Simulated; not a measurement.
# ScAl: a response run at many settings, part 2 of 3

The task, for ScAl: relax the cell, tighten the relaxation for response calculations and test how the response depends on the settings, sound and unsound.

DFT LDA, scalar-relativistic, plane waves, PAW. Earlier steps stand in the parts before.

### 4 Relaxing to 0.001 eV/Å, with the smearing for a metal

Response functions are second derivatives at a minimum, so forces and stress are first brought close to zero on the mesh and occupations that the response runs use.

File input.yaml:

```yaml
crystal:
  lattice:
    - [3.3076961071, 0.0, 0.0]
    - [0.0, 3.3076961071, 0.0]
    - [0.0, 0.0, 3.3076961071]
  atoms:
    - { symbol: Sc, position: [0.5, 0.5, 0.5] }
    - { symbol: Al, position: [0.0, 0.0, 0.0] }
basis:
  ecutwfc: 420
kpoints:
  mp_grid: { grid: [12, 12, 12] }
hamiltonian:
  xc: lda
scf:
  occupations: { method: fermi_dirac, width: 0.15 }
output:
  forces: true
  stress: true
  eigenvalues: true
  write_density: true
  write_potential: true
  elf: true
  volumetric_format: npy
relax:
  adjacent_minimum: "off"
  f_tol: 0.001
  max_steps: 60
  cell: { stress_tol: 0.01 }
```

Command:

```console
$ dft run input.yaml --threads 1 --pin off --max-ram 3072MiB --backend cpu --events-out ev --progress --plain --runs-dir out
```

Standard output:

```text
Warning: RAYON_NUM_THREADS=1 ignored (pool sized by the plan → 1); use --threads N
[... 7 set-up lines as earlier in the session ...]
Crystal: 2 atoms, lattice volume = 36.189 Å³
Basis set: ecut = 420 eV, 739 PW (Γ)
Bands: 11, of which v1, the nominal top of the filled ones, is band 7 counted from 1 (6 counted from 0)
[... 1 set-up line as earlier in the session ...]
Space group: Pm-3m (ITA 221), of the structure as read, at distance tolerance 3.3e-5 Å
k-points: 84 of 1728
[... 10 set-up lines as earlier in the session ...]
SCF iter   1: F=—  HF=-2602.904558 eV  |F-HF|=—  |Δ(HF+E_count)|=         —  Δρ=4.20e-3  dr2=7.19e-3  ethr=1.77e-3  ⟨swp⟩=5.0  Hψ=4906  notcnv=0
preconditioner: auto → none  [metal: Δε(μ)=0.052 eV  Ē_g=5.084 eV  σ=0.150 eV  W_gap=0.09  n_scr=6 (ndim 8)  ℏωp=15.1 eV  f_vac=0.000  D(μ)=0.93/eV (n_scr^D=6)  sad-step TF]
SCF iter   2: F=—  HF=-2602.903405 eV  |F-HF|=—  |Δ(HF+E_count)|=   1.15e-3  Δρ=2.56e-3  dr2=2.33e-3  ethr=5.14e-5  ⟨swp⟩=1.0  Hψ=1596  notcnv=0
SCF iter   3: F=—  HF=-2602.903043 eV  |F-HF|=—  |Δ(HF+E_count)|=   3.62e-4  Δρ=5.53e-4  dr2=1.82e-4  ethr=1.66e-5  ⟨swp⟩=1.9  Hψ=1125  notcnv=0
SCF iter   4: F=—  HF=-2602.902992 eV  |F-HF|=—  |Δ(HF+E_count)|=   5.03e-5  Δρ=1.48e-4  dr2=7.51e-6  ethr=1.30e-6  ⟨swp⟩=2.9  Hψ=1697  notcnv=0
SCF iter   5: F=—  HF=-2602.902993 eV  |F-HF|=—  |Δ(HF+E_count)|=   1.71e-7  Δρ=1.23e-5  dr2=5.36e-8  ethr=5.37e-8  ⟨swp⟩=2.7  Hψ=1548  notcnv=0
SCF iter   6: F=-2602.902993 eV  HF=-2602.902993 eV  |F-HF|=6.00e-11  |Δ(HF+E_count)|=   2.74e-8  Δρ=1.32e-6  dr2=4.07e-10  ethr=3.83e-10  ⟨swp⟩=4.6  Hψ=4443  notcnv=0
the search or the solves at the SCF's close seem to have found levels that the self-consistency loop had missed (the run counts 1). By its estimate they hold under 1e-12 electrons; where the run keeps them, the occupations were computed again with them
SCF 1 converged in 6 iterations: F = -2602.902993 eV  dr2 = 4.07e-10
relax step   1: F+E_penalty+E_count = -2602.90299260 eV  Δ(F+E_penalty+E_count) = +0.000e0 eV  max|allowed force component| = 1.579e-29 eV/Å  Δτ_max = 0.0000 Å  P = +0.209 GPa  Ω = 36.189 Å³  (6 SCF iters, dr2 threshold 1.00e-7 eV, accepted)
Crystal: 2 atoms, lattice volume = 36.352 Å³
[... 2 set-up lines as earlier in the session ...]
iter 1 solved again at ethr=2.60e-8 eV; its pass at ethr=3.10e-3 eV (dr2=3.64e-6 eV) is discarded
SCF iter   1: F=—  HF=-2602.902976 eV  |F-HF|=—  |Δ(HF+E_count)|=         —  Δρ=1.06e-4  dr2=4.41e-6  ethr=2.60e-8  ⟨swp⟩=2.0  Hψ=6242  notcnv=0
preconditioner: auto → none  [metal: Δε(μ)=0.047 eV  Ē_g=5.102 eV  σ=0.150 eV  W_gap=0.08  n_scr=6 (ndim 8)  ℏωp=15.1 eV  f_vac=0.000  D(μ)=0.92/eV (n_scr^D=6)]
SCF iter   2: F=—  HF=-2602.902974 eV  |F-HF|=—  |Δ(HF+E_count)|=   2.09e-6  Δρ=5.00e-5  dr2=8.67e-7  ethr=2.60e-8  ⟨swp⟩=1.6  Hψ=986  notcnv=0
SCF iter   3: F=—  HF=-2602.902974 eV  |F-HF|=—  |Δ(HF+E_count)|=   3.66e-7  Δρ=3.53e-5  dr2=7.00e-7  ethr=6.19e-9  ⟨swp⟩=2.9  Hψ=1631  notcnv=0
SCF iter   4: F=-2602.902974 eV  HF=-2602.902974 eV  |F-HF|=5.89e-10  |Δ(HF+E_count)|=   2.03e-7  Δρ=2.25e-6  dr2=1.85e-9  ethr=7.82e-10  ⟨swp⟩=4.9  Hψ=4971  notcnv=0
SCF 2 converged in 4 iterations: F = -2602.902974 eV  dr2 = 1.85e-9
relax step   2: F+E_penalty+E_count = -2602.90297382 eV  Δ(F+E_penalty+E_count) = +1.878e-5 eV  max|allowed force component| = 5.267e-30 eV/Å  Δτ_max = 0.0000 Å  P = -0.178 GPa  Ω = 36.352 Å³  energy of the carried Pulay correction = -3.400e-5 eV  (4 SCF iters, dr2 threshold 1.09e-7 eV, accepted)
Crystal: 2 atoms, lattice volume = 36.277 Å³
iter 1 solved again at ethr=5.66e-9 eV; its pass at ethr=3.10e-3 eV (dr2=7.92e-7 eV) is discarded
SCF iter   1: F=—  HF=-2602.903032 eV  |F-HF|=—  |Δ(HF+E_count)|=         —  Δρ=4.89e-5  dr2=9.60e-7  ethr=5.66e-9  ⟨swp⟩=2.0  Hψ=6193  notcnv=0
preconditioner: auto → none  [metal: Δε(μ)=0.049 eV  Ē_g=5.110 eV  σ=0.150 eV  W_gap=0.08  n_scr=6 (ndim 8)  ℏωp=15.1 eV  f_vac=0.000  D(μ)=0.92/eV (n_scr^D=6)]
SCF iter   2: F=—  HF=-2602.903032 eV  |F-HF|=—  |Δ(HF+E_count)|=   4.62e-7  Δρ=2.29e-5  dr2=1.86e-7  ethr=5.66e-9  ⟨swp⟩=1.7  Hψ=986  notcnv=0
SCF iter   3: F=—  HF=-2602.903032 eV  |F-HF|=—  |Δ(HF+E_count)|=   8.40e-8  Δρ=1.59e-5  dr2=1.41e-7  ethr=5.65e-10  ⟨swp⟩=7.8  Hψ=5501  notcnv=0
SCF iter   4: F=-2602.903031 eV  HF=-2602.903031 eV  |F-HF|=1.58e-10  |Δ(HF+E_count)|=   4.09e-8  Δρ=1.06e-6  dr2=4.12e-10  ethr=5.65e-10  ⟨swp⟩=4.4  Hψ=4682  notcnv=0
SCF 3 converged in 4 iterations: F = -2602.903031 eV  dr2 = 4.12e-10
relax step   3: F+E_penalty+E_count = -2602.90303149 eV  Δ(F+E_penalty+E_count) = -5.767e-5 eV  max|allowed force component| = 6.393e-30 eV/Å  Δτ_max = 0.0000 Å  P = -0.001 GPa  Ω = 36.277 Å³  energy of the carried Pulay correction = -1.836e-5 eV  (4 SCF iters, dr2 threshold 7.92e-8 eV, accepted)
[... 1 set-up line as earlier in the session ...]
iter 1 solved again at ethr=3.47e-9 eV; its pass at ethr=3.10e-3 eV (dr2=4.86e-7 eV) is discarded
SCF iter   1: F=—  HF=-2602.903055 eV  |F-HF|=—  |Δ(HF+E_count)|=         —  Δρ=2.23e-6  dr2=6.55e-10  ethr=3.47e-9  ⟨swp⟩=3.0  Hψ=7937  notcnv=0
SCF iter   2: F=—  HF=-2602.903055 eV  |F-HF|=—  |Δ(HF+E_count)|=  2.74e-10  Δρ=1.07e-6  dr2=1.07e-10  ethr=4.68e-12  ⟨swp⟩=2.0  Hψ=1469  notcnv=0
SCF iter   3: F=—  HF=-2602.903055 eV  |F-HF|=—  |Δ(HF+E_count)|=  1.58e-10  Δρ=4.13e-7  dr2=6.73e-11  ethr=7.66e-13 (applied; sched 1.00e-12)  ⟨swp⟩=2.0  Hψ=1573  notcnv=0
SCF iter   4: F=—  HF=-2602.903055 eV  |F-HF|=—  |Δ(HF+E_count)|=  1.41e-11  Δρ=1.10e-7  dr2=1.45e-12  ethr=4.81e-13 (applied; sched 1.00e-12)  ⟨swp⟩=2.6  Hψ=1572  notcnv=0
SCF iter   5: F=-2602.903055 eV  HF=-2602.903055 eV  |F-HF|=9.09e-13  |Δ(HF+E_count)|=  4.55e-13  Δρ=8.76e-9  dr2=9.83e-15  ethr=1.00e-12  ⟨swp⟩=3.9  Hψ=2635  notcnv=0
SCF 4 converged in 5 iterations: F = -2602.903055 eV  dr2 = 9.83e-15
relax step   4: F+E_penalty+E_count = -2602.90305474 eV  Δ(F+E_penalty+E_count) = -2.325e-5 eV  max|allowed force component| = 5.801e-30 eV/Å  Δτ_max = 0.0000 Å  P = +0.000 GPa  Ω = 36.277 Å³  stress off target by 2.08e-4 GPa  SCF on the basis re-selected at this cell (its energy is not comparable with the rows above)  (5 SCF iters)
basis re-selected at this cell: Δ(F+E_penalty+E_count) = -2.325e-5 eV, ΔP = +0.001 GPa vs the last step (what re-selecting the basis moved, of the pressure what is left beyond the Pulay correction that the steps carried, after the strain that the cell walked since its last selection, with what the two solves' SCF thresholds leave and, on support functions, any second-order correction that the steps lacked; it is no measure of the basis error at this ecutwfc). This SCF's stress stands 2.08e-4 GPa from its target on what of the cell is left free (relax.cell.stress_tol is 1.00e-2 GPa) and its largest allowed force component is 5.80e-30 eV/Å (relax.f_tol is 1.00e-3 eV/Å): within both
SCF converged after 5 iterations
Free energy (F): -2602.903055 eV
Harris-Foulkes:  -2602.903055 eV  (|F-HF|=9.09e-13)
Internal energy: -2602.830094 eV  (E = F + TS)
E sigma→0 (E₀):  -2602.866574 eV
Entropy (-TS):   -0.072961 eV (-36.480 meV/atom)
Fermi energy:    9.957282 eV
--- Per-component energies (eV) ---
  E_band       = -142.862154
  E_kinetic    = 286.377515
  E_local      = -899.984038  (includes V_loc(G=0)·N_el)
  E_nonlocal   = 98.365024
  E_hartree    = 326.778180
  E_xc         = -143.551885
  E_vxc        = -159.264872  (∫ρ·V_xc dr)
  E_paw        = -1353.843693  (= ΣΔE_a)
  E_vpaw       = -121.912147  (= ΣTr[D̂ρ^β])
  E_aug_tail   = 0.000006  (compensation charges beyond the density's cutoff)
  E_ewald      = -917.331841
  E_core_change = 0.360639  (= ΣΔE_core)
  E_smearing   = -0.072961  (= −TS)
  E_closure    = 0.000000  (closes the sum)
  Σ components = -2602.903055   (vs F -2602.903055, Δ=0.00e0)
--- Forces (eV/Å), atoms counted from 1 ---
  atom   1  Sc     0.00000000    -0.00000000    -0.00000000
  atom   2  Al     0.00000000     0.00000000    -0.00000000
  max |Σ_I F_I| component: 1.15e-29 eV/Å
--- Stress (GPa, compression-positive) ---
        0.000208      -0.000000      -0.000000
       -0.000000       0.000208       0.000000
       -0.000000       0.000000       0.000208
  P = ⅓ Tr σ = 0.0002 GPa (0.002 kbar)
--- Band table (eV; the first three rows and the last of 84) ---
  k-point 0: bands = ["-38.7997", "-17.6614", "-17.6614", "-17.6614", "1.3728", "9.2263", "9.2263", "12.8046", "12.8046", "12.8046", "13.9447"]
  k-point 1: bands = ["-38.7983", "-17.6768", "-17.6600", "-17.6600", "1.4769", "9.1371", "9.2792", "12.4708", "12.4708", "12.8207", "13.6532"]
  k-point 2: bands = ["-38.7947", "-17.7186", "-17.6563", "-17.6563", "1.7843", "8.7799", "9.4309", "11.9333", "11.9333", "12.8654", "13.2216"]
  k-point 83: bands = ["-38.7424", "-17.8222", "-17.8222", "-17.8222", "7.3213", "7.3213", "7.3213", "9.6912", "13.1206", "13.1206", "13.1206"]
--- Relaxed structure (3 steps of the walk, 3 accepted, 1 SCFs on fresh bases) ---
  F+E_penalty+E_count = -2602.90305474 eV   max|allowed force component| = 5.801e-30 eV/Å   (the final SCF, on the basis selected at the relaxed cell)
  cell:  # Å, volume = 36.2771 Å³
    - [3.3103785510973096, -1.5911491532730484e-34, 1.6049416203226965e-35]
    - [-2.8751024495312053e-34, 3.3103785510973096, 0.0]
    - [1.6049416203226965e-35, 0.0, 3.3103785510973096]
  atoms:
    - { symbol: Sc, position: [0.5, 0.5, 0.5] }
    - { symbol: Al, position: [-1.0159175476667054e-35, 4.927958253682775e-37, 4.548884541855932e-37] }
```

It took 7.9 s on 1 thread of Intel Xeon Platinum 8375C at 2.90GHz (Ice Lake), shared host; peak memory 0.39 GiB.

The steps of the relaxation:

| step | energy from step 1 (eV/cell) | largest force component (eV/Å) | pressure (GPa) | volume (Å³) |
| --- | --- | --- | --- | --- |
| 1 | 0.0000 | 0.0000 | 0.21 | 36.19 |
| 2 | 0.0000 | 0.0000 | -0.18 | 36.35 |
| 3 | 0.0000 | 0.0000 | 0.00 | 36.28 |
| 4 | -0.0001 | 0.0000 | 0.00 | 36.28 |

Step 1 is the start. Step 4 repeats the geometry before it on a plane-wave basis chosen anew for that cell, so its energy need not be comparable with the rows above.

|  | before | after | change |
| --- | --- | --- | --- |
| a (Å) | 3.308 | 3.310 | +0.1 % |
| b (Å) | 3.308 | 3.310 | +0.1 % |
| c (Å) | 3.308 | 3.310 | +0.1 % |
| volume (Å³/atom) | 18.09 | 18.14 | +0.2 % |
| shortest distance (Å) | 2.865 | 2.867 | +0.1 % |
| space group (0.01 Å) | Pm-3m | Pm-3m | same |

Forces and stress were held to the start's 48 operations: a distortion of lower symmetry was not tested.

Density in a lattice plane of the grid's cell (edges 3.31 and 3.31 Å, at 0.000 of the third edge), which holds Al.

Ten even steps from '0' (0.06 e/Å³) to '9' (0.23 e/Å³):
```
000247999877777899974200
012357998876667889975321
334578998766666789987543
667889987665556678998876
899998876655555667889999
999988766554445566788999
998877655444444455677889
887766554444444445566778
777665544443334444556677
776665544433333444556667
777665544443334444556677
887766554444444445566778
998877655444444455677889
999988766554445566788999
899998876655555667889999
667889987665556678998876
334578998766666789987543
012357998876667889975321
000247999877777899974200
000146899877777899864100
```
Columns run along the first of these edges and rows up along the second, over one cell in 24 and 20 even steps from the bottom left corner. Atoms in the plane (fractional): Al at (1.00, 0.00).

ELF in the same plane.

Values, 12 rows by 12 columns:
```
0.16 0.07 0.21 0.62 0.74 0.74 0.72 0.74 0.74 0.62 0.21 0.07
0.13 0.21 0.44 0.65 0.69 0.67 0.65 0.67 0.69 0.65 0.44 0.21
0.59 0.62 0.65 0.65 0.61 0.55 0.53 0.55 0.61 0.65 0.65 0.62
0.77 0.74 0.69 0.61 0.51 0.42 0.39 0.42 0.51 0.61 0.69 0.74
0.76 0.74 0.67 0.55 0.42 0.33 0.30 0.33 0.42 0.55 0.67 0.74
0.75 0.72 0.65 0.53 0.39 0.30 0.27 0.30 0.39 0.53 0.65 0.72
0.76 0.74 0.67 0.55 0.42 0.33 0.30 0.33 0.42 0.55 0.67 0.74
0.77 0.74 0.69 0.61 0.51 0.42 0.39 0.42 0.51 0.61 0.69 0.74
0.59 0.62 0.65 0.65 0.61 0.55 0.53 0.55 0.61 0.65 0.65 0.62
0.13 0.21 0.44 0.65 0.69 0.67 0.65 0.67 0.69 0.65 0.44 0.21
0.16 0.07 0.21 0.62 0.74 0.74 0.72 0.74 0.74 0.62 0.21 0.07
0.36 0.16 0.13 0.59 0.77 0.76 0.75 0.76 0.77 0.59 0.13 0.16
```
Columns run along the first of these edges and rows up along the second, over one cell in 12 and 12 even steps from the bottom left corner. Atoms in the plane (fractional): Al at (1.00, 0.00).

Both are smooth fields of the valence electrons: close to the nuclei they are not physical.


### 5 The reference run: phonons at Γ

File input.yaml:

```yaml
crystal:
  lattice:
    - [3.3103785511, 0.0, 0.0]
    - [0.0, 3.3103785511, 0.0]
    - [0.0, 0.0, 3.3103785511]
  atoms:
    - { symbol: Sc, position: [0.5, 0.5, 0.5] }
    - { symbol: Al, position: [0.0, 0.0, 0.0] }
basis:
  ecutwfc: 420
kpoints:
  mp_grid: { grid: [12, 12, 12] }
hamiltonian:
  xc: lda
scf:
  occupations: { method: fermi_dirac, width: 0.15 }
output:
  eigenvalues: true
phonons:
  method: dfpt
```

Command:

```console
$ dft run input.yaml --threads 1 --pin off --max-ram 3072MiB --backend cpu --events-out ev --progress --plain --runs-dir out
```

Standard output, cut to the lines that bear on the results:

```text
Warning: RAYON_NUM_THREADS=1 ignored (pool sized by the plan → 1); use --threads N
[...]
[... 4 set-up lines as earlier in the session ...]
[...]
Crystal: 2 atoms, lattice volume = 36.277 Å³
[...]
  k mesh reduced under 8 symmetry operations, with k and −k counted as one. Each operation leaves every solved perturbation unchanged. A smaller set is not used because it would not reduce the number of displacements times k-points to solve
  ASR residual: 1.453e-3 → 0.000e0 eV/Å²; symmetrization residual: 5.016e-7 eV/Å²
  ASR residual per site (eV/Å²): 1.45e-3 1.30e-5
  Γ frequencies (cm⁻¹): 0.00 0.00 0.00 295.04 295.04 295.04
  non-analytic LO–TO correction: not included (Born effective charges unavailable; polar crystals: no LO–TO splitting at Γ)
```

It took 16 s on 1 thread of Intel Xeon Platinum 8375C at 2.90GHz (Ice Lake), shared host; peak memory 0.61 GiB.

Optical levels at the zone centre, without the three acoustic modes (i: imaginary):

| cm⁻¹ | meV | modes |
| --- | --- | --- |
| 295 | 36.6 | 3 |

### 6 Changed: occupations gaussian, width 0.005 eV

input.yaml, as its differences from that of step 5:

```diff
@@ -15,3 +15,3 @@
 scf:
-  occupations: { method: fermi_dirac, width: 0.15 }
+  occupations: { method: gaussian, width: 0.005 }
 output:
```

Command:

```console
$ dft run input.yaml --threads 1 --pin off --max-ram 3072MiB --backend cpu --events-out ev --progress --plain --runs-dir out
```

Standard output, cut to the lines that bear on the results:

```text
[...]
SCF converged after 7 iterations
Free energy (F): -2602.871290 eV
[...]
E sigma→0 (E₀):  -2602.871276 eV
Entropy (-TS):   -0.000028 eV (-0.014 meV/atom)
Fermi energy:    9.956841 eV
[...]
--- Band table (eV; the first three rows and the last of 196) ---
  k-point 0: bands = ["-38.8132", "-17.6742", "-17.6742", "-17.6742", "1.3744", "9.2210", "9.2210", "12.7950", "12.7950", "12.7950", "13.9466"]
[...]
  ASR residual: 6.323e-5 → 0.000e0 eV/Å²; symmetrization residual: 3.368e-7 eV/Å²
  ASR residual per site (eV/Å²): 6.32e-5 7.45e-6
  Γ frequencies (cm⁻¹): 0.00 0.00 0.00 294.82 294.82 294.82
  non-analytic LO–TO correction: not included (Born effective charges unavailable; polar crystals: no LO–TO splitting at Γ)
```

It took 14 s on 1 thread of Intel Xeon Platinum 8375C at 2.90GHz (Ice Lake), shared host; peak memory 0.6 GiB.

### 7 The same with k mesh 5×5×5

input.yaml, as its differences from that of step 6:

```diff
@@ -11,3 +11,3 @@
 kpoints:
-  mp_grid: { grid: [12, 12, 12] }
+  mp_grid: { grid: [5, 5, 5] }
 hamiltonian:
@@ -15,3 +15,3 @@
 scf:
-  occupations: { method: gaussian, width: 0.005 }
+  occupations: { method: fermi_dirac, width: 0.15 }
 output:
```

Command:

```console
$ dft run input.yaml --threads 1 --pin off --max-ram 3072MiB --backend cpu --events-out ev --progress --plain --runs-dir out
```

Standard output, cut to the lines that bear on the results:

```text
Warning: RAYON_NUM_THREADS=1 ignored (pool sized by the plan → 1); use --threads N
[...]
[... 4 set-up lines as earlier in the session ...]
[...]
Crystal: 2 atoms, lattice volume = 36.277 Å³
[...]
  k mesh reduced under 8 symmetry operations, with k and −k counted as one. Each operation leaves every solved perturbation unchanged. A smaller set is not used because it would not reduce the number of displacements times k-points to solve
  ASR residual: 1.536e-3 → 0.000e0 eV/Å²; symmetrization residual: 2.292e-7 eV/Å²
  ASR residual per site (eV/Å²): 1.54e-3 5.17e-6
  Γ frequencies (cm⁻¹): 0.00 0.00 0.00 293.77 293.77 293.77
  non-analytic LO–TO correction: not included (Born effective charges unavailable; polar crystals: no LO–TO splitting at Γ)
```

It took 2.4 s on 1 thread of Intel Xeon Platinum 8375C at 2.90GHz (Ice Lake), shared host; peak memory 0.39 GiB.

### 8 Trial: XC grid level 3

input.yaml, as its differences from that of step 7:

```diff
@@ -10,4 +10,5 @@
   ecutwfc: 420
+  xc_grid: 3
 kpoints:
-  mp_grid: { grid: [5, 5, 5] }
+  mp_grid: { grid: [12, 12, 12] }
 hamiltonian:
```

Command:

```console
$ dft run input.yaml --threads 1 --pin off --max-ram 3072MiB --backend cpu --events-out ev --progress --plain --runs-dir out
```

Standard output, cut to the lines that bear on the results:

```text
[...]
SCF converged after 7 iterations
Free energy (F): -2602.903056 eV
[...]
E sigma→0 (E₀):  -2602.866575 eV
Entropy (-TS):   -0.072961 eV (-36.480 meV/atom)
Fermi energy:    9.957282 eV
[...]
--- Band table (eV; the first three rows and the last of 196) ---
  k-point 0: bands = ["-38.7997", "-17.6614", "-17.6614", "-17.6614", "1.3728", "9.2263", "9.2263", "12.8046", "12.8046", "12.8046", "13.9447"]
[...]
  ASR residual: 1.452e-3 → 0.000e0 eV/Å²; symmetrization residual: 4.983e-7 eV/Å²
  ASR residual per site (eV/Å²): 1.45e-3 1.31e-5
  Γ frequencies (cm⁻¹): 0.00 0.00 0.00 295.04 295.04 295.04
  non-analytic LO–TO correction: not included (Born effective charges unavailable; polar crystals: no LO–TO splitting at Γ)
```

It took 16 s on 1 thread of Intel Xeon Platinum 8375C at 2.90GHz (Ice Lake), shared host; peak memory 0.61 GiB.

### 9 The same with Raman tensors under finite displacements

input.yaml, as its differences from that of step 8:

```diff
@@ -10,3 +10,2 @@
   ecutwfc: 420
-  xc_grid: 3
 kpoints:
@@ -17,2 +16,3 @@
   occupations: { method: fermi_dirac, width: 0.15 }
+  max_iter: 100
 output:
@@ -20,2 +20,6 @@
 phonons:
-  method: dfpt
+  method: fd
+  amplitude: 0.01
+  supercell: [1, 1, 1]
+  dielectric: false
+  raman: true
```

Command:

```console
$ dft run input.yaml --threads 1 --pin off --max-ram 3072MiB --backend cpu --events-out ev --progress --plain --runs-dir out
```

Standard output:

```text
Error: invalid value for `phonons.raman`: set with method: fd — Raman tensors are formed of the response to a field inside a basis, which finite displacements do not solve; remove raman or use method: dfpt
```

It took 0.03 s on 1 thread of Intel Xeon Platinum 8375C at 2.90GHz (Ice Lake), shared host; peak memory 0.038 GiB.

The program refused the input.

### 10 Changed: cutoff 200 eV

input.yaml, as its differences from that of step 9:

```diff
@@ -9,3 +9,3 @@
 basis:
-  ecutwfc: 420
+  ecutwfc: 200
 kpoints:
@@ -16,3 +16,2 @@
   occupations: { method: fermi_dirac, width: 0.15 }
-  max_iter: 100
 output:
@@ -20,6 +19,2 @@
 phonons:
-  method: fd
-  amplitude: 0.01
-  supercell: [1, 1, 1]
-  dielectric: false
-  raman: true
+  method: dfpt
```

Command:

```console
$ dft run input.yaml --threads 1 --pin off --max-ram 3072MiB --backend cpu --events-out ev --progress --plain --runs-dir out
```

Standard output, cut to the lines that bear on the results:

```text
[...]
SCF converged after 8 iterations
Free energy (F): -2600.008208 eV
[...]
E sigma→0 (E₀):  -2599.971235 eV
Entropy (-TS):   -0.073946 eV (-36.973 meV/atom)
Fermi energy:    10.055295 eV
[...]
--- Band table (eV; the first three rows and the last of 196) ---
  k-point 0: bands = ["-39.5950", "-18.1362", "-18.1362", "-18.1362", "1.3511", "9.2483", "9.2483", "12.6498", "12.6498", "12.6498", "14.1481"]
[...]
  ASR residual: 1.261e-3 → 0.000e0 eV/Å²; symmetrization residual: 3.568e-6 eV/Å²
  ASR residual per site (eV/Å²): 1.26e-3 1.91e-5
  Γ frequencies (cm⁻¹): 0.00 0.00 0.00 283.02 283.02 283.02
  non-analytic LO–TO correction: not included (Born effective charges unavailable; polar crystals: no LO–TO splitting at Γ)
```

Wall time 7.2 s (1 thread of Intel Xeon Platinum 8375C at 2.90GHz (Ice Lake), shared host); peak memory 0.46 GiB.

### 11 The same with symmetry detection off

input.yaml, as its differences from that of step 10:

```diff
@@ -8,4 +8,5 @@
     - { symbol: Al, position: [0.0, 0.0, 0.0] }
+  symmetry: { detect: false }
 basis:
-  ecutwfc: 200
+  ecutwfc: 420
 kpoints:
```

Command:

```console
$ dft run input.yaml --threads 1 --pin off --max-ram 3072MiB --backend cpu --events-out ev --progress --plain --runs-dir out
```

Standard output, cut to the lines that bear on the results:

```text
[...]
SCF converged after 7 iterations
Free energy (F): -2602.903055 eV
[...]
E sigma→0 (E₀):  -2602.866575 eV
Entropy (-TS):   -0.072961 eV (-36.480 meV/atom)
Fermi energy:    9.957282 eV
[...]
--- Band table (eV; the first three rows and the last of 868) ---
  k-point 0: bands = ["-38.7997", "-17.6614", "-17.6614", "-17.6614", "1.3728", "9.2263", "9.2263", "12.8046", "12.8046", "12.8046", "13.9447"]
[...]
  k mesh reduced under 1 symmetry operation, with k and −k counted as one. Each operation leaves every solved perturbation unchanged. A smaller set is not used because the run's symmetry group and k mesh have no further operation
  ASR residual: 1.475e-3 → 0.000e0 eV/Å²; symmetrization residual: 2.157e-6 eV/Å²
  ASR residual per site (eV/Å²): 1.48e-3 1.51e-5
  Γ frequencies (cm⁻¹): 0.00 0.00 0.00 295.04 295.04 295.04
  non-analytic LO–TO correction: not included (Born effective charges unavailable; polar crystals: no LO–TO splitting at Γ)
```

Run time: 2.4 min. Hardware: 1 thread of Intel Xeon Platinum 8375C at 2.90GHz (Ice Lake), shared host; peak memory 1.4 GiB.

(Continued in part 3 of 3.)
